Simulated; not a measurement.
# SnO2: a line through an energy map, part 2 of 2

One line of a two-coordinate grid on SnO2 (R-3m, No. 166; 6 atoms in the cell): amplitude of mode 5 (172 cm⁻¹) is varied, at amplitude of mode 1 (44i cm⁻¹) = −0.345 Å.

DFT LDA+D3(BJ), scalar-relativistic, plane waves, PAW. The steps go on from the part before.

## (6) Point (−0.345 Å, −0.072 Å)

The input, input.yaml:

```yaml
crystal:
  lattice:
    - [-1.6079433576, 2.7850395911, 0.0]
    - [1.6079433576, 0.9283465304, 3.8384761035]
    - [3.2158867152, 1.8566930607, -3.8384761035]
  atoms:
    - { symbol: Sn, position: [-0.0225132308, 0.9378180154, 0.5275811322] }
    - { symbol: Sn, position: [0.5225132308, 0.5621819846, -0.0275811322] }
    - { symbol: O, position: [0.0105029176, 0.4853660081, 0.696944777] }
    - { symbol: O, position: [0.4894970824, 1.0076972615, 0.3065235882] }
    - { symbol: O, position: [0.0105029176, 0.4923027385, 0.1934764118] }
    - { symbol: O, position: [0.4894970824, 0.0146339919, 0.803055223] }
basis:
  ecutwfc: 520.0
kpoints:
  mp_grid: { grid: [8, 8, 6] }
hamiltonian:
  xc: lda
  pseudopotentials: { kind: paw, paw: { folder: soft_1 } }
  dispersion: d3bj
scf:
  occupations: { method: gaussian, width: 0.05 }
output:
  forces: true
  stress: true
  eigenvalues: true
  write_density: true
  write_potential: true
  elf: true
  volumetric_format: npy
```

The run is started by

```console
$ dft run input.yaml --threads 2 --pin off --max-ram 4096MiB --backend cpu --events-out ev --progress --plain --runs-dir out
```

The log of the run, shortened:

```text
Warning: <dir> the record states the generating functional pbe (its physics header spells it `PBE`), which answers neither for hamiltonian.xc's functional nor for the lda family's — results may be inconsistent (PPs are generated against a specific XC)
[...]
Warning: the engine holds no damping parameters fitted to this dispersion correction and functional, so the run takes those fitted to pbe (hamiltonian.dispersion, under Limitations)
Warning: RAYON_NUM_THREADS=2 ignored (pool sized by the plan → 2); use --threads N
[...]
Pseudopotentials: kind: paw
Pseudopotential: Sn, paw, valence charge 14, recommended cutoff 420 eV (normal), <dir>
Pseudopotential: O, paw, valence charge 6, recommended cutoff 420 eV (normal), <dir>
Functional definition: SPW92
[...]
Crystal: 6 atoms, lattice volume = 68.758 Å³
Basis set: ecut = 520 eV, 1835 PW (Γ)
Bands: 32, of which v1, the nominal top of the filled ones, is band 26 counted from 1 (25 counted from 0)
Symmetry: 2 space group operations
Space group: P-1 (ITA 2), of the structure as read, at distance tolerance 4.1e-5 Å
k-points: 196 of 384
[...]
SCF iter   1: F=—  HF=-13981.304268 eV  |F-HF|=—  |Δ(HF+E_count)|=         —  Δρ=6.18e-2  dr2=2.04e0  ethr=3.10e-3  ⟨swp⟩=6.7  Hψ=29419  notcnv=0  defer=3
[...]
SCF iter   8: F=-13980.700301 eV  HF=-13980.700301 eV  |F-HF|=1.61e-9  |Δ(HF+E_count)|=   2.51e-9  Δρ=2.55e-6  dr2=5.61e-9  ethr=1.92e-10  ⟨swp⟩=15.8  Hψ=50222  notcnv=0
[...]
SCF converged after 8 iterations
Free energy (F): -13980.700301 eV
[...]
E sigma→0 (E₀):  -13980.700301 eV
Fermi energy:    10.517230 eV
[...]
--- Forces (eV/Å), atoms counted from 1 ---
  atom   1  Sn    -0.88580843     0.51320677     0.09925444
  atom   2  Sn     0.88580843    -0.51320677    -0.09925444
  atom   3  O      0.35602079     0.04786936    -0.19702679
  atom   4  O     -0.19032804    -0.05520116    -0.43266442
  atom   5  O      0.19032804     0.05520116     0.43266442
  atom   6  O     -0.35602079    -0.04786936     0.19702679
[...]
--- Stress (GPa, compression-positive) ---
       -3.824914       0.830460      -2.380339
        0.830460      -2.884240      -1.639619
       -2.380338      -1.639618     -11.028150
  P = ⅓ Tr σ = -5.9124 GPa (-59.124 kbar)
--- Band table (eV; the first three rows and the last of 196) ---
[...]
```

Wall time 40 s (2 threads of Arm Neoverse N1, shared host); peak memory 0.61 GiB.

Density in a lattice plane of the grid's cell (edges 4.26 and 5.34 Å, at 0.011 of the third edge), which holds Sn and O.

Ten even steps from '0' (0.02 e/Å³) to '9' (11.41 e/Å³):
```
00000000000000000000
00000000000000000000
00000000000000000000
00000000012210000000
00000000245421000000
00000001467521000000
22100002455310000012
64200001222100001256
85200000000000002589
73100000000000013699
31000000000000013565
10000000000000001221
00000000000000000000
00000000011211000000
00000000135431000000
00000001367531000000
00000001455310000000
00000001222100000000
00000000000000000000
00000000000000000000
```
Columns run along the first of these edges and rows up along the second, over one cell in 20 and 20 even steps from the bottom left corner. Atoms in the plane (fractional): Sn at (0.94, 0.53), O at (0.49, 0.70), O at (0.49, 0.19).

ELF in the same plane.

Ten even steps from '0' (0.00) to '9' (0.87):
```
00000011111111110000
00000000123444320000
00000012467887531000
11100135788898631000
11111368876789731111
22222489743699631122
11222589867998421211
00122589999985222100
00122478998742121000
00221245543211220000
01211111100112221000
22110000013443221111
11100002468886422222
10000137999998632111
00000379987789742100
00002699963588741000
00014799865788531000
00014799988886310000
00013578887643110000
00001234443211100000
```
Columns run along the first of these edges and rows up along the second, over one cell in 20 and 20 even steps from the bottom left corner. Atoms in the plane (fractional): Sn at (0.94, 0.53), O at (0.49, 0.70), O at (0.49, 0.19).

Both are smooth fields of the valence electrons: close to the nuclei they are not physical.

Outside the cores ELF peaks at 0.88 in the shell around O, 0.6 Å from O.

That is 0.064 eV from the zero.

## (7) The run at (−0.345 Å, −0.036 Å)

The input, input.yaml:

```yaml
crystal:
  lattice:
    - [-1.6079433576, 2.7850395911, 0.0]
    - [1.6079433576, 0.9283465304, 3.8384761035]
    - [3.2158867152, 1.8566930607, -3.8384761035]
  atoms:
    - { symbol: Sn, position: [-0.0112566154, 0.9378180154, 0.5275811322] }
    - { symbol: Sn, position: [0.5112566154, 0.5621819846, -0.0275811322] }
    - { symbol: O, position: [0.0052514588, 0.4853660081, 0.696944777] }
    - { symbol: O, position: [0.4947485412, 1.0076972615, 0.3065235882] }
    - { symbol: O, position: [0.0052514588, 0.4923027385, 0.1934764118] }
    - { symbol: O, position: [0.4947485412, 0.0146339919, 0.803055223] }
basis:
  ecutwfc: 520.0
kpoints:
  mp_grid: { grid: [8, 8, 6] }
hamiltonian:
  xc: lda
  pseudopotentials: { kind: paw, paw: { folder: soft_1 } }
  dispersion: d3bj
scf:
  occupations: { method: gaussian, width: 0.05 }
output:
  forces: true
  stress: true
  eigenvalues: true
```

The run is started by

```console
$ dft run input.yaml --threads 2 --pin off --max-ram 4096MiB --backend cpu --events-out ev --progress --plain --runs-dir out
```

The log of the run, shortened:

```text
Warning: <dir> the record states the generating functional pbe (its physics header spells it `PBE`), which answers neither for hamiltonian.xc's functional nor for the lda family's — results may be inconsistent (PPs are generated against a specific XC)
[...]
Warning: the engine holds no damping parameters fitted to this dispersion correction and functional, so the run takes those fitted to pbe (hamiltonian.dispersion, under Limitations)
Warning: RAYON_NUM_THREADS=2 ignored (pool sized by the plan → 2); use --threads N
[...]
[... 4 set-up lines as earlier in the session ...]
[...]
Crystal: 6 atoms, lattice volume = 68.758 Å³
Basis set: ecut = 520 eV, 1835 PW (Γ)
Bands: 32, of which v1, the nominal top of the filled ones, is band 26 counted from 1 (25 counted from 0)
[... 2 set-up lines as earlier in the session ...]
k-points: 196 of 384
[...]
SCF iter   1: F=—  HF=-13981.356362 eV  |F-HF|=—  |Δ(HF+E_count)|=         —  Δρ=6.18e-2  dr2=2.04e0  ethr=3.10e-3  ⟨swp⟩=6.7  Hψ=29344  notcnv=0  defer=4
[...]
SCF iter   8: F=-13980.753172 eV  HF=-13980.753172 eV  |F-HF|=1.83e-9  |Δ(HF+E_count)|=  8.62e-10  Δρ=2.57e-6  dr2=5.84e-9  ethr=1.92e-10  ⟨swp⟩=10.3  Hψ=27215  notcnv=0
[...]
SCF converged after 8 iterations
Free energy (F): -13980.753172 eV
[...]
E sigma→0 (E₀):  -13980.753172 eV
Fermi energy:    10.517946 eV
[...]
--- Forces (eV/Å), atoms counted from 1 ---
  atom   1  Sn    -0.66158560     0.13058183     0.11137548
  atom   2  Sn     0.66158560    -0.13058183    -0.11137548
  atom   3  O      0.34174854     0.11812691    -0.20507419
  atom   4  O     -0.15963264    -0.06435435    -0.45739099
  atom   5  O      0.15963264     0.06435435     0.45739099
  atom   6  O     -0.34174854    -0.11812691     0.20507419
[...]
--- Stress (GPa, compression-positive) ---
       -3.673928       0.522544      -2.292746
        0.522545      -3.326906      -1.454365
       -2.292746      -1.454364     -11.271930
  P = ⅓ Tr σ = -6.0909 GPa (-60.909 kbar)
--- Band table (eV; the first three rows and the last of 196) ---
[...]
```

Wall time 32 s (2 threads of Arm Neoverse N1, shared host); peak memory 0.62 GiB.

Energy on the map's scale: 0.011 eV.

## (8) Grid point (−0.345 Å, 0.000 Å)

The input, input.yaml:

```yaml
crystal:
  lattice:
    - [-1.6079433576, 2.7850395911, 0.0]
    - [1.6079433576, 0.9283465304, 3.8384761035]
    - [3.2158867152, 1.8566930607, -3.8384761035]
  atoms:
    - { symbol: Sn, position: [0.0, 0.9378180154, 0.5275811322] }
    - { symbol: Sn, position: [0.5, 0.5621819846, -0.0275811322] }
    - { symbol: O, position: [0.0, 0.4853660081, 0.696944777] }
    - { symbol: O, position: [0.5, 1.0076972615, 0.3065235882] }
    - { symbol: O, position: [0.0, 0.4923027385, 0.1934764118] }
    - { symbol: O, position: [0.5, 0.0146339919, 0.803055223] }
basis:
  ecutwfc: 520.0
kpoints:
  mp_grid: { grid: [8, 8, 6] }
hamiltonian:
  xc: lda
  pseudopotentials: { kind: paw, paw: { folder: soft_1 } }
  dispersion: d3bj
scf:
  occupations: { method: gaussian, width: 0.05 }
output:
  forces: true
  stress: true
  eigenvalues: true
```

The run is started by

```console
$ dft run input.yaml --threads 2 --pin off --max-ram 4096MiB --backend cpu --events-out ev --progress --plain --runs-dir out
```

The log of the run, shortened:

```text
[...]
SCF converged after 8 iterations
Free energy (F): -13980.770809 eV
[...]
E sigma→0 (E₀):  -13980.770809 eV
Fermi energy:    10.518171 eV
[...]
--- Forces (eV/Å), atoms counted from 1 ---
  atom   1  Sn    -0.43880175    -0.25334231     0.11541009
  atom   2  Sn     0.43880175     0.25334231    -0.11541009
  atom   3  O      0.31405559     0.18132008    -0.20773979
  atom   4  O     -0.14119572    -0.08151939    -0.46562090
  atom   5  O      0.14119572     0.08151939     0.46562090
  atom   6  O     -0.31405559    -0.18132008     0.20773979
[...]
--- Stress (GPa, compression-positive) ---
       -3.385681       0.282744      -2.300421
        0.282744      -3.712165      -1.328148
       -2.300420      -1.328148     -11.353025
  P = ⅓ Tr σ = -6.1503 GPa (-61.503 kbar)
--- Band table (eV; the first three rows and the last of 130) ---
[...]
```

Wall time 22 s (2 threads of Arm Neoverse N1, shared host); peak memory 0.52 GiB.

Energy on the map's scale: −0.006 eV.

## (9) Results

What follows sums up all 2 parts.

```
amplitude of mode 5 (172 cm⁻¹), largest displacement (Å)  step  energy (eV)  slope (eV per Å)  pressure (GPa)  band gap on the k-mesh (eV)  largest force on an atom (eV/Å)
                                                  −0.181     3        0.433              −4.8           −4.65                        0.750                             2.27
                                                  −0.145     4        0.275              −3.9           −5.19                        0.811                             1.85
                                                  −0.109     5        0.152              −2.9           −5.61                        0.859                             1.43
                                                  −0.072     6        0.064              −1.9           −5.91                        0.894                             1.03
                                                  −0.036     7        0.011              −1.0           −6.09                        0.915                             0.68
                                                   0.000     8       −0.006               0.0           −6.15                        0.923                             0.52
                                                   0.036     –        0.011               1.0           −6.09                        0.915                             0.68
                                                   0.072     –        0.064               1.9           −5.91                        0.894                             1.03
                                                   0.109     –        0.152               2.9           −5.61                        0.859                             1.43
                                                   0.145     –        0.275               3.9           −5.19                        0.811                             1.85
                                                   0.181     –        0.433               4.8           −4.65                        0.750                             2.27
```

Energies count from the relaxed high-symmetry cell. Rows without a step come from runs not printed here or follow by symmetry. Slopes come from the forces (and the stress, where the cell changes), not from differences of energies.

**Reading.** Of the points computed the energy is lowest at 0.000 Å, −0.006 eV from the zero. Energies and slopes round the minimum, fitted together, put the minimum at 0.0000 Å, with a curvature of about 27 eV per Å². The highest point computed, at −0.181 Å, lies 0.439 eV above the lowest. This is one cut through a surface in two coordinates; the map's lowest point lies off it. The reference is no minimum along the unstable mode, and wells on the map were not tested along the other modes.

The gaps are Kohn-Sham values of a semilocal functional, not quasiparticle or optical gaps. Such gaps usually fall short of the measured ones. Spin-orbit coupling is left out, though the cell holds Sn; it can move the gap.
